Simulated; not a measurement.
# CuO (Cccm): energies of magnetic orders

Aim: at the geometry relaxed with parallel moments, start CuO (Cccm) in several magnetic orders and compare their energies.

Computed with an electronic-structure code (DFT PBE+U (U_eff = 4 eV on Cu 3d), scalar-relativistic, plane waves, PAW, unless a step's input says otherwise).

### 1 The starting structure

Symmetry: Cccm, No. 66, orthorhombic system. Conventional cell: a = 4.152 Å, b = 4.187 Å, c = 5.218 Å, α = 90.00°, β = 90.00°, γ = 90.00°. Around Cu (site symmetry 2/m) lie 4 O at 1.97 Å. O (site symmetry 222) is surrounded by 4 Cu at 1.97 Å.

Structure file:

```xyz
4
Lattice="2.0872 -2.0761 0.1653 2.0872 2.0761 0.1653 -0.4125 0.0000 5.2016" Properties=species:S:1:pos:R:3 pbc="T T T"
Cu    1.0436    1.0380    0.0826
Cu    0.8374   -1.0380    2.6834
O     1.9841   -0.0001    1.4657
O     1.7778    0.0001    4.0665
```

This cell comes from an earlier session at PBE+U (U_eff = 4 eV on Cu 3d): 11.340 Å³/atom at -0.02 GPa, on a 10×10×6 mesh.

### 2 Coarse mesh, to find the state of the open shells

File input.yaml:

```yaml
crystal:
  lattice:
    - [2.0872092032, -2.0760605285, 0.1652846342]
    - [2.0872092032, 2.0760605285, 0.1652846342]
    - [-0.4124906163, 0.0, 5.2015957548]
  atoms:
    - { symbol: Cu, position: [0.0, 0.5, 0.0], spin: 1.0 }
    - { symbol: Cu, position: [0.5, 0.0, 0.5], spin: -1.0 }
    - { symbol: O, position: [0.5000352665, 0.4999647335, 0.25] }
    - { symbol: O, position: [0.4999647335, 0.5000352665, 0.75] }
basis:
  ecutwfc: 420
  ecutrho_ratio: 4
kpoints:
  mp_grid: { grid: [5, 5, 3] }
hamiltonian:
  xc: pbe
  hubbard: { sites: [{ species: Cu, l: d, u_eff: 4.0 }] }
  pseudopotentials: { kind: paw, frozen_core: stored }
scf:
  occupations: { method: gaussian, width: 0.05 }
output:
  forces: true
  stress: true
  eigenvalues: true
  populations: true
  hubbard: { sites: [{ species: Cu, l: d }] }
magnetization:
  spin_polarized: true
```

The run is started by

```sh
$ dft run input.yaml --threads 2 --pin off --max-ram 5120MiB --backend cpu --events-out ev --progress --plain --runs-dir out
```

Standard output, cut to the lines that bear on the results:

```text
Warning: RAYON_NUM_THREADS=2 ignored (pool sized by the plan → 2); use --threads N
Cu: projections on atomic orbitals take those of the free atom [Ne] 3s2 3p6 3d10 4s1, of charge +0.00 (hamiltonian.pseudopotentials.projection_atoms); the dataset's partial waves leave at most 2.0e-6 of an orbital's norm unspanned inside its sphere
O: projections on atomic orbitals take those of the free atom [He] 2s2 2p4, of charge +0.00 (hamiltonian.pseudopotentials.projection_atoms); the dataset's partial waves leave at most 1.9e-8 of an orbital's norm unspanned inside its sphere
[...]
Pseudopotentials: kind: paw
Pseudopotential: Cu, paw, valence charge 19, recommended cutoff 420 eV (normal), Cu.paw
Pseudopotential: O, paw, valence charge 6, recommended cutoff 420 eV (normal), O.paw
Functional definition: PBE
[...]
Crystal: 4 atoms, lattice volume = 45.362 Å³
Basis set: ecut = 420 eV, 845 PW (Γ), exchange–correlation on 40×40×72 points (8 copies of the dense FFT grid, shifted against one another)
Bands: 32, of which v1, the nominal top of the filled ones, is band 25 counted from 1 (24 counted from 0)
Symmetry: 2 space group operations
Space group: P-1 (ITA 2), of the structure as read, at distance tolerance 3.6e-5 Å
Magnetic group: BNS 15.89 (UNI 96), of the structure as read, at distance tolerance 3.6e-5 Å
k-points: 38 of 75
[...]
Starting moments: Σ|m| = 2 μB on 2 of 4 sites
[...]
  atom   1  Cu     0.00000000     0.00000000     0.00000000
  atom   2  Cu     0.00000000     0.00000000     0.00000000
  atom   3  O     -0.00000136     0.00006127     0.00001702
  atom   4  O      0.00000136    -0.00006127    -0.00001702
[...]
--- Stress (GPa, compression-positive) ---
       -0.581747      -0.000039      -0.048555
       -0.000039      -0.540517      -0.000003
       -0.048555      -0.000003       0.027016
  P = ⅓ Tr σ = -0.3651 GPa (-3.651 kbar)
--- Band table (eV; the first three rows and the last of 76) ---
[...]
Occupation matrices written to <dir>
--- Löwdin populations: 4 sites ---
  site symbol       q [e]    m [muB]
     0     Cu     17.9680     0.4869
     1     Cu     17.9680    -0.4869
     2      O      6.9203     0.0000
     3      O      6.9203     0.0000
  spilling = 0.004468 (of n_electrons = 50.000000)
--- Occupation matrices: 2 shells (run DFT+U table (all-electron-ortho-atomic); ε = 8.76e-4) ---
  Cu0 d_3D: site group Ci (-1)
  Cu0 d_3D up     Tr n = 4.9447  λ = 0.976 0.984 0.994 0.995 0.996  [xy 0.86 Ag(1.00) | yz 0.50 Ag(1.00) | x2-y2 0.99 Ag(1.00) | 2× z2 0.43 Ag(1.00)]
  Cu0 d_3D dn     Tr n = 4.4351  λ = 0.468 0.973 0.997 0.998 0.999  [yz 0.49 Ag(1.00) | xy 0.85 Ag(1.00) | z2 0.84 Ag(1.00) | 2× x2-y2 0.50 Ag(1.00)]
  Cu1 d_3D: site group Ci (-1)
  Cu1 d_3D up     Tr n = 4.4351  λ = 0.468 0.973 0.997 0.998 0.999  [yz 0.49 Ag(1.00) | xy 0.85 Ag(1.00) | z2 0.84 Ag(1.00) | 2× x2-y2 0.50 Ag(1.00)]
  Cu1 d_3D dn     Tr n = 4.9447  λ = 0.976 0.984 0.994 0.995 0.996  [xy 0.86 Ag(1.00) | yz 0.50 Ag(1.00) | x2-y2 0.99 Ag(1.00) | 2× z2 0.43 Ag(1.00)]
  Tr n, λ and their labels are of the run-group-symmetrised matrices; stabiliser: 4 of 8 elements of G0×{1,Θ} (closed), max defect 3.1e-6 at τ = 1.9e-4
```

It took 11 s on 2 threads of Intel Xeon at 2.70GHz, shared host; peak memory 0.46 GiB.

Read off: volume 11.340 Å³/atom, pressure -0.37 GPa, gap on the mesh 0.28 eV, moments in the atoms' spheres Cu 0.54, -0.54 μB.

### 3 Antiferromagnetic, in the cell as typed

Changes to input.yaml since step 2:

```diff
@@ -14,3 +14,3 @@
 kpoints:
-  mp_grid: { grid: [5, 5, 3] }
+  mp_grid: { grid: [10, 10, 6] }
 hamiltonian:
@@ -21,2 +21,3 @@
   occupations: { method: gaussian, width: 0.05 }
+  lower_state_search: "off"
 output:
@@ -29 +30,7 @@
   spin_polarized: true
+checkpoint:
+  read: start.run
+  write: ck
+  compress: false
+  write_wavefunctions: false
+  write_every: 100000
```

The run starts from a saved state of the same cell, the folder start.run.

The run is started by

```sh
$ dft run input.yaml --threads 2 --pin off --max-ram 5120MiB --backend cpu --events-out ev --progress --plain --runs-dir out
```

Standard output, cut to the lines that bear on the results:

```text
Warning: RAYON_NUM_THREADS=2 ignored (pool sized by the plan → 2); use --threads N
Cu: projections on atomic orbitals take those of the free atom [Ne] 3s2 3p6 3d10 4s1, of charge +0.00 (hamiltonian.pseudopotentials.projection_atoms); the dataset's partial waves leave at most 2.0e-6 of an orbital's norm unspanned inside its sphere
O: projections on atomic orbitals take those of the free atom [He] 2s2 2p4, of charge +0.00 (hamiltonian.pseudopotentials.projection_atoms); the dataset's partial waves leave at most 1.9e-8 of an orbital's norm unspanned inside its sphere
[...]
[... 4 set-up lines as earlier in the session ...]
[...]
Crystal: 4 atoms, lattice volume = 45.362 Å³
[...]
Occupation matrices written to <dir>
--- Löwdin populations: 4 sites ---
  site symbol       q [e]    m [muB]
     0     Cu     17.9710     0.4812
     1     Cu     17.9710    -0.4812
     2      O      6.9179     0.0000
     3      O      6.9179     0.0000
  spilling = 0.004446 (of n_electrons = 50.000000)
--- Occupation matrices: 2 shells (run DFT+U table (all-electron-ortho-atomic); ε = 2.81e-3) ---
  Cu0 d_3D: site group Ci (-1)
  Cu0 d_3D up     Tr n = 4.9431  λ = 0.976 0.983 0.994 0.995 0.996  [xy 0.86 Ag(1.00) | yz 0.50 Ag(1.00) | 3× x2-y2 0.33 Ag(1.00)]
  Cu0 d_3D dn     Tr n = 4.4398  λ = 0.473 0.973 0.997 0.998 0.999  [yz 0.49 Ag(1.00) | xy 0.85 Ag(1.00) | 3× x2-y2 0.33 Ag(1.00)]
  Cu1 d_3D: site group Ci (-1)
  Cu1 d_3D up     Tr n = 4.4398  λ = 0.473 0.973 0.997 0.998 0.999  [yz 0.49 Ag(1.00) | xy 0.85 Ag(1.00) | 3× x2-y2 0.33 Ag(1.00)]
  Cu1 d_3D dn     Tr n = 4.9431  λ = 0.976 0.983 0.994 0.995 0.996  [xy 0.86 Ag(1.00) | yz 0.50 Ag(1.00) | 3× x2-y2 0.33 Ag(1.00)]
  Tr n, λ and their labels are of the run-group-symmetrised matrices; stabiliser: 4 of 8 elements of G0×{1,Θ} (closed), max defect 2.0e-5 at τ = 6.0e-4
```

It took 38 s on 2 threads of Intel Xeon at 2.70GHz, shared host; peak memory 1.1 GiB.

Result: volume 11.340 Å³/atom, pressure -0.35 GPa, a metal on this mesh, moments in the atoms' spheres Cu 0.54, -0.54 μB.


### 4 Coarse mesh, to find the state of the open shells

File input.yaml:

```yaml
crystal:
  lattice:
    - [4.1744184063, 0.0, 0.3305692684]
    - [0.0, 4.152121057, 0.0]
    - [-0.4124906163, 0.0, 5.2015957548]
  atoms:
    - { symbol: Cu, position: [0.25, 0.25, 0.0], spin: 1.0 }
    - { symbol: Cu, position: [0.25, -0.25, 0.5], spin: 1.0 }
    - { symbol: O, position: [0.5, -3.52665e-05, 0.25] }
    - { symbol: O, position: [0.5, 3.52665e-05, 0.75] }
    - { symbol: Cu, position: [0.75, 0.75, 0.0], spin: 1.0 }
    - { symbol: Cu, position: [0.75, 0.25, 0.5], spin: 1.0 }
    - { symbol: O, position: [1.0, 0.4999647335, 0.25] }
    - { symbol: O, position: [1.0, 0.5000352665, 0.75] }
basis:
  ecutwfc: 420
  ecutrho_ratio: 4
kpoints:
  mp_grid: { grid: [4, 4, 3] }
hamiltonian:
  xc: pbe
  hubbard: { sites: [{ species: Cu, l: d, u_eff: 4.0 }] }
  pseudopotentials: { kind: paw, frozen_core: stored }
scf:
  occupations: { method: gaussian, width: 0.05 }
output:
  forces: true
  stress: true
  eigenvalues: true
  populations: true
  hubbard: { sites: [{ species: Cu, l: d }] }
magnetization:
  spin_polarized: true
```

The run is started by

```sh
$ dft run input.yaml --threads 2 --pin off --max-ram 5120MiB --backend cpu --events-out ev --progress --plain --runs-dir out
```

Standard output, cut to the lines that bear on the results:

```text
Warning: RAYON_NUM_THREADS=2 ignored (pool sized by the plan → 2); use --threads N
Cu: projections on atomic orbitals take those of the free atom [Ne] 3s2 3p6 3d10 4s1, of charge +0.00 (hamiltonian.pseudopotentials.projection_atoms); the dataset's partial waves leave at most 2.0e-6 of an orbital's norm unspanned inside its sphere
O: projections on atomic orbitals take those of the free atom [He] 2s2 2p4, of charge +0.00 (hamiltonian.pseudopotentials.projection_atoms); the dataset's partial waves leave at most 1.9e-8 of an orbital's norm unspanned inside its sphere
[...]
[... 4 set-up lines as earlier in the session ...]
[...]
Crystal: 8 atoms, lattice volume = 90.724 Å³
[...]
  Cu1 d_3D: site group Ci (-1)
  Cu1 d_3D up     Tr n = 4.9550  λ = 0.977 0.984 0.997 0.998 0.999  [xy 0.86 Ag(1.00) | yz 0.49 Ag(1.00) | 3× x2-y2 0.33 Ag(1.00)]
  Cu1 d_3D dn     Tr n = 4.4300  λ = 0.476 0.972 0.993 0.994 0.995  [xz 0.49 Ag(1.00) | xy 0.85 Ag(1.00) | x2-y2 0.99 Ag(1.00) | 2× z2 0.42 Ag(1.00)]
  Cu4 d_3D: site group Ci (-1)
  Cu4 d_3D up     Tr n = 4.9550  λ = 0.977 0.984 0.997 0.998 0.999  [xy 0.86 Ag(1.00) | yz 0.49 Ag(1.00) | 3× x2-y2 0.33 Ag(1.00)]
  Cu4 d_3D dn     Tr n = 4.4300  λ = 0.476 0.972 0.993 0.994 0.995  [xz 0.49 Ag(1.00) | xy 0.85 Ag(1.00) | x2-y2 0.99 Ag(1.00) | 2× z2 0.42 Ag(1.00)]
  Cu5 d_3D: site group Ci (-1)
  Cu5 d_3D up     Tr n = 4.9550  λ = 0.977 0.984 0.997 0.998 0.999  [xy 0.86 Ag(1.00) | yz 0.49 Ag(1.00) | 3× x2-y2 0.33 Ag(1.00)]
  Cu5 d_3D dn     Tr n = 4.4300  λ = 0.476 0.972 0.993 0.994 0.995  [xz 0.49 Ag(1.00) | xy 0.85 Ag(1.00) | x2-y2 0.99 Ag(1.00) | 2× z2 0.42 Ag(1.00)]
  Tr n, λ and their labels are of the run-group-symmetrised matrices; stabiliser: 8 of 16 elements of G0×{1,Θ} (closed), max defect 1.3e-15 at τ = 2.1e-4
```

Wall time 28 s (2 threads of Intel Xeon at 2.70GHz, shared host); peak memory 0.6 GiB.

Result: volume 11.340 Å³/atom, pressure -0.05 GPa, a metal on this mesh, moments in the atoms' spheres Cu 0.58; O 0.33 μB.

### 5 Ferromagnetic, larger cell

Changes to input.yaml since step 4:

```diff
@@ -18,3 +18,3 @@
 kpoints:
-  mp_grid: { grid: [4, 4, 3] }
+  mp_grid: { grid: [6, 6, 4] }
 hamiltonian:
@@ -25,2 +25,3 @@
   occupations: { method: gaussian, width: 0.05 }
+  lower_state_search: "off"
 output:
@@ -33 +34,7 @@
   spin_polarized: true
+checkpoint:
+  read: start.run
+  write: ck
+  compress: false
+  write_wavefunctions: false
+  write_every: 100000
```

The run starts from a saved state of the same cell, the folder start.run.

The run is started by

```sh
$ dft run input.yaml --threads 2 --pin off --max-ram 5120MiB --backend cpu --events-out ev --progress --plain --runs-dir out
```

Standard output, cut to the lines that bear on the results:

```text
Warning: RAYON_NUM_THREADS=2 ignored (pool sized by the plan → 2); use --threads N
Cu: projections on atomic orbitals take those of the free atom [Ne] 3s2 3p6 3d10 4s1, of charge +0.00 (hamiltonian.pseudopotentials.projection_atoms); the dataset's partial waves leave at most 2.0e-6 of an orbital's norm unspanned inside its sphere
O: projections on atomic orbitals take those of the free atom [He] 2s2 2p4, of charge +0.00 (hamiltonian.pseudopotentials.projection_atoms); the dataset's partial waves leave at most 1.9e-8 of an orbital's norm unspanned inside its sphere
[...]
[... 4 set-up lines as earlier in the session ...]
[...]
Crystal: 8 atoms, lattice volume = 90.724 Å³
[...]
  Cu1 d_3D: site group Ci (-1)
  Cu1 d_3D up     Tr n = 4.9553  λ = 0.977 0.985 0.997 0.998 0.999  [xy 0.86 Ag(1.00) | yz 0.49 Ag(1.00) | 3× x2-y2 0.33 Ag(1.00)]
  Cu1 d_3D dn     Tr n = 4.4288  λ = 0.475 0.972 0.993 0.994 0.995  [xz 0.49 Ag(1.00) | xy 0.85 Ag(1.00) | x2-y2 0.99 Ag(1.00) | 2× z2 0.42 Ag(1.00)]
  Cu4 d_3D: site group Ci (-1)
  Cu4 d_3D up     Tr n = 4.9553  λ = 0.977 0.985 0.997 0.998 0.999  [xy 0.86 Ag(1.00) | yz 0.49 Ag(1.00) | 3× x2-y2 0.33 Ag(1.00)]
  Cu4 d_3D dn     Tr n = 4.4288  λ = 0.475 0.972 0.993 0.994 0.995  [xz 0.49 Ag(1.00) | xy 0.85 Ag(1.00) | x2-y2 0.99 Ag(1.00) | 2× z2 0.42 Ag(1.00)]
  Cu5 d_3D: site group Ci (-1)
  Cu5 d_3D up     Tr n = 4.9553  λ = 0.977 0.985 0.997 0.998 0.999  [xy 0.86 Ag(1.00) | yz 0.49 Ag(1.00) | 3× x2-y2 0.33 Ag(1.00)]
  Cu5 d_3D dn     Tr n = 4.4288  λ = 0.475 0.972 0.993 0.994 0.995  [xz 0.49 Ag(1.00) | xy 0.85 Ag(1.00) | x2-y2 0.99 Ag(1.00) | 2× z2 0.42 Ag(1.00)]
  Tr n, λ and their labels are of the run-group-symmetrised matrices; stabiliser: 8 of 16 elements of G0×{1,Θ} (closed), max defect 1.3e-15 at τ = 3.0e-4
```

Run time: 25 s. Hardware: 2 threads of Intel Xeon at 2.70GHz, shared host; peak memory 0.83 GiB.

In short: volume 11.340 Å³/atom, pressure -0.02 GPa, metallic, moments in the atoms' spheres Cu 0.58; O 0.33 μB.

### 6 Coarse mesh, to find the state of the open shells

File input.yaml:

```yaml
crystal:
  lattice:
    - [4.1744184063, 0.0, 0.3305692684]
    - [0.0, 4.152121057, 0.0]
    - [-0.4124906163, 0.0, 5.2015957548]
  atoms:
    - { symbol: Cu, position: [0.25, 0.25, 0.0], spin: 1.0 }
    - { symbol: Cu, position: [0.25, -0.25, 0.5], spin: -1.0 }
    - { symbol: O, position: [0.5, -3.52665e-05, 0.25] }
    - { symbol: O, position: [0.5, 3.52665e-05, 0.75] }
    - { symbol: Cu, position: [0.75, 0.75, 0.0], spin: -1.0 }
    - { symbol: Cu, position: [0.75, 0.25, 0.5], spin: 1.0 }
    - { symbol: O, position: [1.0, 0.4999647335, 0.25] }
    - { symbol: O, position: [1.0, 0.5000352665, 0.75] }
basis:
  ecutwfc: 420
  ecutrho_ratio: 4
kpoints:
  mp_grid: { grid: [4, 4, 3] }
hamiltonian:
  xc: pbe
  hubbard: { sites: [{ species: Cu, l: d, u_eff: 4.0 }] }
  pseudopotentials: { kind: paw, frozen_core: stored }
scf:
  occupations: { method: gaussian, width: 0.05 }
output:
  forces: true
  stress: true
  eigenvalues: true
  populations: true
  hubbard: { sites: [{ species: Cu, l: d }] }
magnetization:
  spin_polarized: true
```

The run is started by

```sh
$ dft run input.yaml --threads 2 --pin off --max-ram 5120MiB --backend cpu --events-out ev --progress --plain --runs-dir out
```

Standard output, cut to the lines that bear on the results:

```text
Warning: RAYON_NUM_THREADS=2 ignored (pool sized by the plan → 2); use --threads N
Cu: projections on atomic orbitals take those of the free atom [Ne] 3s2 3p6 3d10 4s1, of charge +0.00 (hamiltonian.pseudopotentials.projection_atoms); the dataset's partial waves leave at most 2.0e-6 of an orbital's norm unspanned inside its sphere
O: projections on atomic orbitals take those of the free atom [He] 2s2 2p4, of charge +0.00 (hamiltonian.pseudopotentials.projection_atoms); the dataset's partial waves leave at most 1.9e-8 of an orbital's norm unspanned inside its sphere
[...]
[... 4 set-up lines as earlier in the session ...]
[...]
Crystal: 8 atoms, lattice volume = 90.724 Å³
[...]
  Cu1 d_3D: site group Ci (-1)
  Cu1 d_3D up     Tr n = 4.4419  λ = 0.482 0.972 0.994 0.997 0.997  [xz 0.51 Ag(1.00) | xy 0.85 Ag(1.00) | 3× x2-y2 0.33 Ag(1.00)]
  Cu1 d_3D dn     Tr n = 4.9460  λ = 0.976 0.981 0.994 0.997 0.997  [xy 0.85 Ag(1.00) | xz 0.65 Ag(1.00) | 3× x2-y2 0.33 Ag(1.00)]
  Cu4 d_3D: site group Ci (-1)
  Cu4 d_3D up     Tr n = 4.4419  λ = 0.482 0.972 0.994 0.997 0.997  [xz 0.51 Ag(1.00) | xy 0.85 Ag(1.00) | 3× x2-y2 0.33 Ag(1.00)]
  Cu4 d_3D dn     Tr n = 4.9460  λ = 0.976 0.981 0.994 0.997 0.997  [xy 0.85 Ag(1.00) | xz 0.65 Ag(1.00) | 3× x2-y2 0.33 Ag(1.00)]
  Cu5 d_3D: site group Ci (-1)
  Cu5 d_3D up     Tr n = 4.9460  λ = 0.976 0.981 0.994 0.997 0.997  [xy 0.85 Ag(1.00) | xz 0.65 Ag(1.00) | 3× x2-y2 0.33 Ag(1.00)]
  Cu5 d_3D dn     Tr n = 4.4419  λ = 0.482 0.972 0.994 0.997 0.997  [xz 0.51 Ag(1.00) | xy 0.85 Ag(1.00) | 3× x2-y2 0.33 Ag(1.00)]
  Tr n, λ and their labels are of the run-group-symmetrised matrices; stabiliser: 8 of 16 elements of G0×{1,Θ} (closed), max defect 1.8e-15 at τ = 7.9e-4
```

Run time: 15 s. Hardware: 2 threads of Intel Xeon at 2.70GHz, shared host; peak memory 0.6 GiB.

This gives: volume 11.340 Å³/atom, pressure -0.13 GPa, a metal on this mesh, moments in the atoms' spheres Cu 0.55, -0.55 μB.

### 7 Antiferromagnetic, propagation vector (1, 0, 0)

Changes to input.yaml since step 6:

```diff
@@ -18,3 +18,3 @@
 kpoints:
-  mp_grid: { grid: [4, 4, 3] }
+  mp_grid: { grid: [6, 6, 4] }
 hamiltonian:
@@ -25,2 +25,3 @@
   occupations: { method: gaussian, width: 0.05 }
+  lower_state_search: "off"
 output:
@@ -33 +34,7 @@
   spin_polarized: true
+checkpoint:
+  read: start.run
+  write: ck
+  compress: false
+  write_wavefunctions: false
+  write_every: 100000
```

start.run is the folder with the converged state of an earlier run on this cell.

The run is started by

```sh
$ dft run input.yaml --threads 2 --pin off --max-ram 5120MiB --backend cpu --events-out ev --progress --plain --runs-dir out
```

Standard output, cut to the lines that bear on the results:

```text
Warning: RAYON_NUM_THREADS=2 ignored (pool sized by the plan → 2); use --threads N
Cu: projections on atomic orbitals take those of the free atom [Ne] 3s2 3p6 3d10 4s1, of charge +0.00 (hamiltonian.pseudopotentials.projection_atoms); the dataset's partial waves leave at most 2.0e-6 of an orbital's norm unspanned inside its sphere
O: projections on atomic orbitals take those of the free atom [He] 2s2 2p4, of charge +0.00 (hamiltonian.pseudopotentials.projection_atoms); the dataset's partial waves leave at most 1.9e-8 of an orbital's norm unspanned inside its sphere
[...]
[... 4 set-up lines as earlier in the session ...]
[...]
Crystal: 8 atoms, lattice volume = 90.724 Å³
[...]
  Cu1 d_3D up     Tr n = 4.4367  λ = 0.476 0.972 0.994 0.997 0.997  [xz 0.51 Ag(1.00) | xy 0.85 Ag(1.00) | x2-y2 0.75 Ag(1.00) | 2× z2 0.32 Ag(1.00)]
  Cu1 d_3D dn     Tr n = 4.9478  λ = 0.976 0.983 0.994 0.997 0.997  [xy 0.85 Ag(1.00) | xz 0.68 Ag(1.00) | x2-y2 0.72 Ag(1.00) | 2× yz 0.35 Ag(1.00)]
  Cu4 d_3D: site group Ci (-1)
  Cu4 d_3D up     Tr n = 4.4367  λ = 0.476 0.972 0.994 0.997 0.997  [xz 0.51 Ag(1.00) | xy 0.85 Ag(1.00) | x2-y2 0.75 Ag(1.00) | 2× z2 0.32 Ag(1.00)]
  Cu4 d_3D dn     Tr n = 4.9478  λ = 0.976 0.983 0.994 0.997 0.997  [xy 0.85 Ag(1.00) | xz 0.68 Ag(1.00) | x2-y2 0.72 Ag(1.00) | 2× yz 0.35 Ag(1.00)]
  Cu5 d_3D: site group Ci (-1)
  Cu5 d_3D up     Tr n = 4.9478  λ = 0.976 0.983 0.994 0.997 0.997  [xy 0.85 Ag(1.00) | xz 0.68 Ag(1.00) | x2-y2 0.72 Ag(1.00) | 2× yz 0.35 Ag(1.00)]
  Cu5 d_3D dn     Tr n = 4.4367  λ = 0.476 0.972 0.994 0.997 0.997  [xz 0.51 Ag(1.00) | xy 0.85 Ag(1.00) | x2-y2 0.75 Ag(1.00) | 2× z2 0.32 Ag(1.00)]
  Tr n, λ and their labels are of the run-group-symmetrised matrices; stabiliser: 8 of 16 elements of G0×{1,Θ} (closed), max defect 5.9e-6 at τ = 4.3e-4
```

Run time: 30 s. Hardware: 2 threads of Intel Xeon at 2.70GHz, shared host; peak memory 0.85 GiB.

Read off: volume 11.340 Å³/atom, pressure -0.09 GPa, a metal on this mesh, moments in the atoms' spheres Cu 0.56, -0.56 μB.


(Continued in part 2 of 2.)
